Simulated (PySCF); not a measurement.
# CdH radical: EPR parameters, part 2 of 2

PySCF 2.14.0. Atoms count from 0. The steps go on from the part before.

### Step 6. EPR parameters: BP86/cc-pVDZ Cd:ANO-RCC-VDZP (basis cc-pVDZ with ANO-RCC-VDZP), spin–orbit

What the job is given:

```
{"job": {"kind": "hepr", "xc": "BP86", "basis": {"default": "cc-pVDZ", "Cd": "ANO-RCC-VDZP"}, "rel": "so"}, "charge": 0, "multiplicity": 2}
Cd     0.897439    -0.007408    -0.004466
H     -0.879933    -0.021411    -0.007696
```

With the program's defaults for keys left out, this is: BP86/cc-pVDZ Cd:ANO-RCC-VDZP EPR parameters from three collinear SCF solutions, X2C with spin-orbit coupling, screened-nuclear two-electron part, Gaussian nuclei, gas phase.

What it wrote:

```text
spin-free SCF
coarse grid: 10680 points
cycle   1  E = -5594.9839161393  dE =  1.810e-02  |g| = 1.858e-01  |ddm| = 1.128e+00
cycle   2  E = -5594.9591318507  dE =  2.478e-02  |g| = 2.994e-01  |ddm| = 6.757e-01
cycle   3  E = -5595.0002964999  dE = -4.116e-02  |g| = 1.713e-02  |ddm| = 3.926e-01
cycle   4  E = -5595.0003970219  dE = -1.005e-04  |g| = 7.429e-03  |ddm| = 2.336e-02
cycle   5  E = -5595.0004115483  dE = -1.453e-05  |g| = 2.100e-03  |ddm| = 9.194e-03
cycle   6  E = -5595.0004152710  dE = -3.723e-06  |g| = 8.978e-04  |ddm| = 7.398e-03
final grid: 19776 points
cycle   7  E = -5594.9968306765  dE =  6.825e-07  |g| = 1.425e-03  |ddm| = 5.155e-03
cycle   8  E = -5594.9968288016  dE =  1.875e-06  |g| = 2.360e-03  |ddm| = 7.015e-03
cycle   9  E = -5594.9968321079  dE = -3.306e-06  |g| = 1.271e-04  |ddm| = 3.935e-03
cycle  10  E = -5594.9968321184  dE = -1.050e-08  |g| = 2.899e-05  |ddm| = 2.265e-04
cycle  11  E = -5594.9968321190  dE = -5.621e-10  |g| = 7.445e-06  |ddm| = 7.120e-05
converged SCF energy = -5594.9968321190
two-component SCF, magnetisation along principal axis 1
cycle   1  E = -5594.4940445575  dE = -5.594e+03  |FDS-SDF| = 1.166e+00
cycle   2  E = -5594.5108668126  dE = -1.682e-02  |FDS-SDF| = 1.099e-02
cycle   3  E = -5594.5108552050  dE =  1.161e-05  |FDS-SDF| = 1.430e-02
cycle   4  E = -5594.5108783330  dE = -2.313e-05  |FDS-SDF| = 8.432e-04
cycle   5  E = -5594.5108784253  dE = -9.230e-08  |FDS-SDF| = 3.798e-04
cycle   6  E = -5594.5108784771  dE = -5.184e-08  |FDS-SDF| = 3.087e-05
cycle   7  E = -5594.5108784777  dE = -5.466e-10  |FDS-SDF| = 2.237e-06
converged, E = -5594.5108784777
two-component SCF, magnetisation along principal axis 2
cycle   1  E = -5594.4940445576  dE = -5.594e+03  |FDS-SDF| = 1.166e+00
cycle   2  E = -5594.5108694852  dE = -1.682e-02  |FDS-SDF| = 1.099e-02
cycle   3  E = -5594.5108579226  dE =  1.156e-05  |FDS-SDF| = 1.429e-02
cycle   4  E = -5594.5108809956  dE = -2.307e-05  |FDS-SDF| = 8.426e-04
cycle   5  E = -5594.5108810874  dE = -9.178e-08  |FDS-SDF| = 3.786e-04
cycle   6  E = -5594.5108811393  dE = -5.186e-08  |FDS-SDF| = 3.053e-05
cycle   7  E = -5594.5108811398  dE = -5.239e-10  |FDS-SDF| = 2.119e-06
converged, E = -5594.5108811398
two-component SCF, magnetisation along principal axis 3
cycle   1  E = -5594.4940445576  dE = -5.594e+03  |FDS-SDF| = 1.166e+00
cycle   2  E = -5594.5108694852  dE = -1.682e-02  |FDS-SDF| = 1.099e-02
cycle   3  E = -5594.5108579226  dE =  1.156e-05  |FDS-SDF| = 1.429e-02
cycle   4  E = -5594.5108809957  dE = -2.307e-05  |FDS-SDF| = 8.426e-04
cycle   5  E = -5594.5108810874  dE = -9.174e-08  |FDS-SDF| = 3.786e-04
cycle   6  E = -5594.5108811393  dE = -5.186e-08  |FDS-SDF| = 3.053e-05
cycle   7  E = -5594.5108811398  dE = -5.084e-10  |FDS-SDF| = 2.119e-06
converged, E = -5594.5108811398

g tensor 1.95007 1.95007 2.00111   isotropic 1.96709

Hyperfine (MHz)
atom isotope      a_iso        A1        A2        A3
  0  111Cd    -3481.83   -3691.22   -3377.14   -3377.14
  1     1H      442.38     440.38     443.39     443.39

Field gradients (au) and densities at the nuclei (bohr^-3)
atom        Vxx        Vyy        Vzz        centre      nuclear mean
  0 Cd     1.3109     1.3109    -2.6219     174715.627     170613.023
  1 H     -0.0333    -0.0333     0.0667          0.302          0.302
without picture change
  0 Cd                          -2.9441                    360560.500
```

It took 17 s on 1 thread of Arm Neoverse N1, shared host.

In short:

| quantity | value |
| --- | --- |
| g(iso) | 1.9671 |

### Step 7. EPR parameters: PBE0/pcH-1 Cd:dyall-v2z, spin-free

What the job is given:

```
{"job": {"kind": "hepr", "xc": "PBE0", "basis": {"default": "pcH-1", "Cd": "dyall-v2z"}, "rel": "sf", "nucleus": "point", "scf": {"guess": "atom"}, "c_scale": 0.9}, "charge": 0, "multiplicity": 2}
Cd     0.897439    -0.007408    -0.004466
H     -0.879933    -0.021411    -0.007696
```

With the program's defaults for keys left out, this is: PBE0/pcH-1 Cd:dyall-v2z EPR parameters from three collinear SCF solutions, X2C without spin-orbit coupling, point nuclei, gas phase.

What it wrote:

```text
spin-free SCF
final grid: 19776 points
cycle   1  E = -5625.9943348877  dE = -5.400e+01  |g| = 5.634e+00  |ddm| = 1.660e+00
cycle   2  E = -5626.0368865072  dE = -4.255e-02  |g| = 1.794e+00  |ddm| = 6.350e-01
cycle   3  E = -5626.1068243969  dE = -6.994e-02  |g| = 1.006e+00  |ddm| = 7.640e-01
cycle   4  E = -5626.2166095289  dE = -1.098e-01  |g| = 1.462e-01  |ddm| = 4.652e-01
cycle   5  E = -5626.2203907075  dE = -3.781e-03  |g| = 1.907e-02  |ddm| = 9.549e-02
cycle   6  E = -5626.2205026731  dE = -1.120e-04  |g| = 5.383e-03  |ddm| = 1.949e-02
cycle   7  E = -5626.2205111384  dE = -8.465e-06  |g| = 5.842e-04  |ddm| = 4.647e-03
cycle   8  E = -5626.2205114799  dE = -3.415e-07  |g| = 2.138e-04  |ddm| = 1.606e-03
cycle   9  E = -5626.2205115385  dE = -5.863e-08  |g| = 4.221e-05  |ddm| = 5.846e-04
cycle  10  E = -5626.2205115432  dE = -4.700e-09  |g| = 1.907e-05  |ddm| = 1.934e-04
converged SCF energy = -5626.2205115432
two-component SCF, magnetisation along principal axis 1
cycle   1  E = -5626.2205115431  dE = -5.626e+03  |FDS-SDF| = 2.697e-05
cycle   2  E = -5626.2205115437  dE = -5.384e-10  |FDS-SDF| = 2.009e-05
converged, E = -5626.2205115437
two-component SCF, magnetisation along principal axis 2
cycle   1  E = -5626.2205115431  dE = -5.626e+03  |FDS-SDF| = 2.697e-05
cycle   2  E = -5626.2205115437  dE = -5.757e-10  |FDS-SDF| = 2.009e-05
converged, E = -5626.2205115437
two-component SCF, magnetisation along principal axis 3
cycle   1  E = -5626.2205115431  dE = -5.626e+03  |FDS-SDF| = 2.697e-05
cycle   2  E = -5626.2205115436  dE = -5.602e-10  |FDS-SDF| = 2.009e-05
converged, E = -5626.2205115436

g tensor 2.00243 2.00261 2.00261   isotropic 2.00255

Hyperfine (MHz)
atom isotope      a_iso        A1        A2        A3
  0  111Cd    -3943.03   -4161.24   -3833.93   -3833.93
  1     1H      536.81     533.04     538.70     538.70

Field gradients (au) and densities at the nuclei (bohr^-3)
atom        Vxx        Vyy        Vzz        centre      nuclear mean
  0 Cd     1.6229     1.6229    -3.2458     195197.673     195197.673
  1 H     -0.0344    -0.0344     0.0689          0.363          0.363
without picture change
  0 Cd                          -3.6739                    514974.026
```

Run time: 17 s. Hardware: 1 thread of Arm Neoverse N1, shared host; peak memory 0.6 GiB.

The speed of light is scaled on purpose, to show how the size of relativistic effects follows it; these values describe no real molecule and stay out of the summary.

### Step 8. EPR parameters: OLYP/pcH-1 Cd:dyall-v2z (OLYP; fitting ratio 2; scale 1.04), spin–orbit

What the job is given:

```
{"job": {"kind": "hepr", "xc": "OLYP", "basis": {"default": "pcH-1", "Cd": "dyall-v2z"}, "rel": "so", "aux_beta": 2.0}, "charge": 0, "multiplicity": 2}
Cd     0.933337    -0.007704    -0.004645
H     -0.915130    -0.022267    -0.008004
```

With the program's defaults for keys left out, this is: OLYP/pcH-1 Cd:dyall-v2z EPR parameters from three collinear SCF solutions, X2C with spin-orbit coupling, screened-nuclear two-electron part, Gaussian nuclei, gas phase.

What it wrote:

```text
spin-free SCF
coarse grid: 10680 points
cycle   1  E = -5596.3032450164  dE = -2.419e-01  |g| = 4.893e-01  |ddm| = 9.913e-01
cycle   2  E = -5596.2702886766  dE =  3.296e-02  |g| = 2.669e-01  |ddm| = 7.386e-01
cycle   3  E = -5596.2813905319  dE = -1.110e-02  |g| = 2.940e-01  |ddm| = 8.027e-01
cycle   4  E = -5596.3205963455  dE = -3.921e-02  |g| = 4.320e-02  |ddm| = 3.257e-01
cycle   5  E = -5596.3217783971  dE = -1.182e-03  |g| = 1.594e-02  |ddm| = 7.772e-02
cycle   6  E = -5596.3218233998  dE = -4.500e-05  |g| = 4.724e-03  |ddm| = 1.501e-02
cycle   7  E = -5596.3218311358  dE = -7.736e-06  |g| = 6.707e-04  |ddm| = 5.918e-03
final grid: 19776 points
cycle   8  E = -5596.3215110687  dE = -2.569e-06  |g| = 1.048e-02  |ddm| = 3.190e-03
cycle   9  E = -5596.3215099310  dE =  1.138e-06  |g| = 1.740e-03  |ddm| = 4.272e-03
cycle  10  E = -5596.3215070573  dE =  2.874e-06  |g| = 3.123e-03  |ddm| = 6.752e-03
cycle  11  E = -5596.3215117562  dE = -4.699e-06  |g| = 1.606e-04  |ddm| = 3.754e-03
cycle  12  E = -5596.3215117847  dE = -2.848e-08  |g| = 3.516e-05  |ddm| = 3.526e-04
cycle  13  E = -5596.3215117849  dE = -2.210e-10  |g| = 6.814e-06  |ddm| = 2.221e-05
converged SCF energy = -5596.3215117849
two-component SCF, magnetisation along principal axis 1
cycle   1  E = -5595.8198064152  dE = -5.596e+03  |FDS-SDF| = 8.117e+01
cycle   2  E = -5596.9571388310  dE = -1.137e+00  |FDS-SDF| = 4.653e-02
cycle   3  E = -5596.9571410531  dE = -2.222e-06  |FDS-SDF| = 1.017e-02
cycle   4  E = -5596.9571404955  dE =  5.576e-07  |FDS-SDF| = 6.654e-03
cycle   5  E = -5596.9571427361  dE = -2.241e-06  |FDS-SDF| = 1.651e-03
cycle   6  E = -5596.9571430265  dE = -2.903e-07  |FDS-SDF| = 1.501e-04
cycle   7  E = -5596.9571430330  dE = -6.581e-09  |FDS-SDF| = 5.166e-05
converged, E = -5596.9571430330
two-component SCF, magnetisation along principal axis 2
cycle   1  E = -5595.8198064152  dE = -5.596e+03  |FDS-SDF| = 8.117e+01
cycle   2  E = -5596.9571406850  dE = -1.137e+00  |FDS-SDF| = 4.653e-02
cycle   3  E = -5596.9571428913  dE = -2.206e-06  |FDS-SDF| = 1.018e-02
cycle   4  E = -5596.9571423119  dE =  5.794e-07  |FDS-SDF| = 6.684e-03
cycle   5  E = -5596.9571445922  dE = -2.280e-06  |FDS-SDF| = 1.655e-03
cycle   6  E = -5596.9571448863  dE = -2.941e-07  |FDS-SDF| = 1.509e-04
cycle   7  E = -5596.9571448929  dE = -6.631e-09  |FDS-SDF| = 5.181e-05
converged, E = -5596.9571448929
two-component SCF, magnetisation along principal axis 3
cycle   1  E = -5595.8198064151  dE = -5.596e+03  |FDS-SDF| = 8.117e+01
cycle   2  E = -5596.9571406850  dE = -1.137e+00  |FDS-SDF| = 4.653e-02
cycle   3  E = -5596.9571428913  dE = -2.206e-06  |FDS-SDF| = 1.018e-02
cycle   4  E = -5596.9571423119  dE =  5.794e-07  |FDS-SDF| = 6.684e-03
cycle   5  E = -5596.9571445921  dE = -2.280e-06  |FDS-SDF| = 1.655e-03
cycle   6  E = -5596.9571448863  dE = -2.941e-07  |FDS-SDF| = 1.509e-04
cycle   7  E = -5596.9571448929  dE = -6.635e-09  |FDS-SDF| = 5.181e-05
converged, E = -5596.9571448929

g tensor 1.95481 1.95481 2.00125   isotropic 1.97029

Hyperfine (MHz)
atom isotope      a_iso        A1        A2        A3
  0  111Cd    -3898.98   -4162.18   -3767.37   -3767.37
  1     1H      593.52     591.18     594.69     594.69

Field gradients (au) and densities at the nuclei (bohr^-3)
atom        Vxx        Vyy        Vzz        centre      nuclear mean
  0 Cd     1.3117     1.3117    -2.6234     157397.204     153662.964
  1 H     -0.0259    -0.0259     0.0518          0.371          0.371
without picture change
  0 Cd                          -2.9013                    327082.405
```

Run time: 15 s. Hardware: 1 thread of Arm Neoverse N1, shared host; peak memory 0.5 GiB.

All coordinates were scaled by 1.04, so these values belong to a distorted geometry and are kept out of the summary.

### Step 9. What came out

The summary covers parts 1 to 2.

```
                                                                                   quantity                               value
                                                                                point group                               Cinfv
                                                       rotational constants (main isotopes)                  160.13, 160.13 GHz
                       g(iso) (step 3, B3LYP/pcH-1 Cd:dyall-v2z (grid level 4), spin–orbit)                              1.9650
                       a(iso) (step 3, B3LYP/pcH-1 Cd:dyall-v2z (grid level 4), spin–orbit)  111Cd Cd0 -3571.2, 1H H1 591.9 MHz
g(iso) (step 6, BP86/cc-pVDZ Cd:ANO-RCC-VDZP (basis cc-pVDZ with ANO-RCC-VDZP), spin–orbit)                              1.9671
a(iso) (step 6, BP86/cc-pVDZ Cd:ANO-RCC-VDZP (basis cc-pVDZ with ANO-RCC-VDZP), spin–orbit)  111Cd Cd0 -3481.8, 1H H1 442.4 MHz
                                                                                       runs  0 failed, 3 ended on unsound input
```

What this shows: Over 4 steps the energy fell by 0.179 eV; of the close pairs, Cd0–H1 changed most, 2.057 to 1.777 Å.

Measured a(iso) of 111Cd: -3766 MHz (gas; Aldegunde, Hutson, Hyperfine structure of 2Sigma molecules containing alkaline-earth atoms, arXiv:1711.09467); step 3, B3LYP/pcH-1 Cd:dyall-v2z (grid level 4), spin–orbit gives -3571 MHz.

Measured a(iso) of 111Cd: -3766 MHz (gas; Aldegunde, Hutson, Hyperfine structure of 2Sigma molecules containing alkaline-earth atoms, arXiv:1711.09467); step 6, BP86/cc-pVDZ Cd:ANO-RCC-VDZP (basis cc-pVDZ with ANO-RCC-VDZP), spin–orbit gives -3482 MHz.
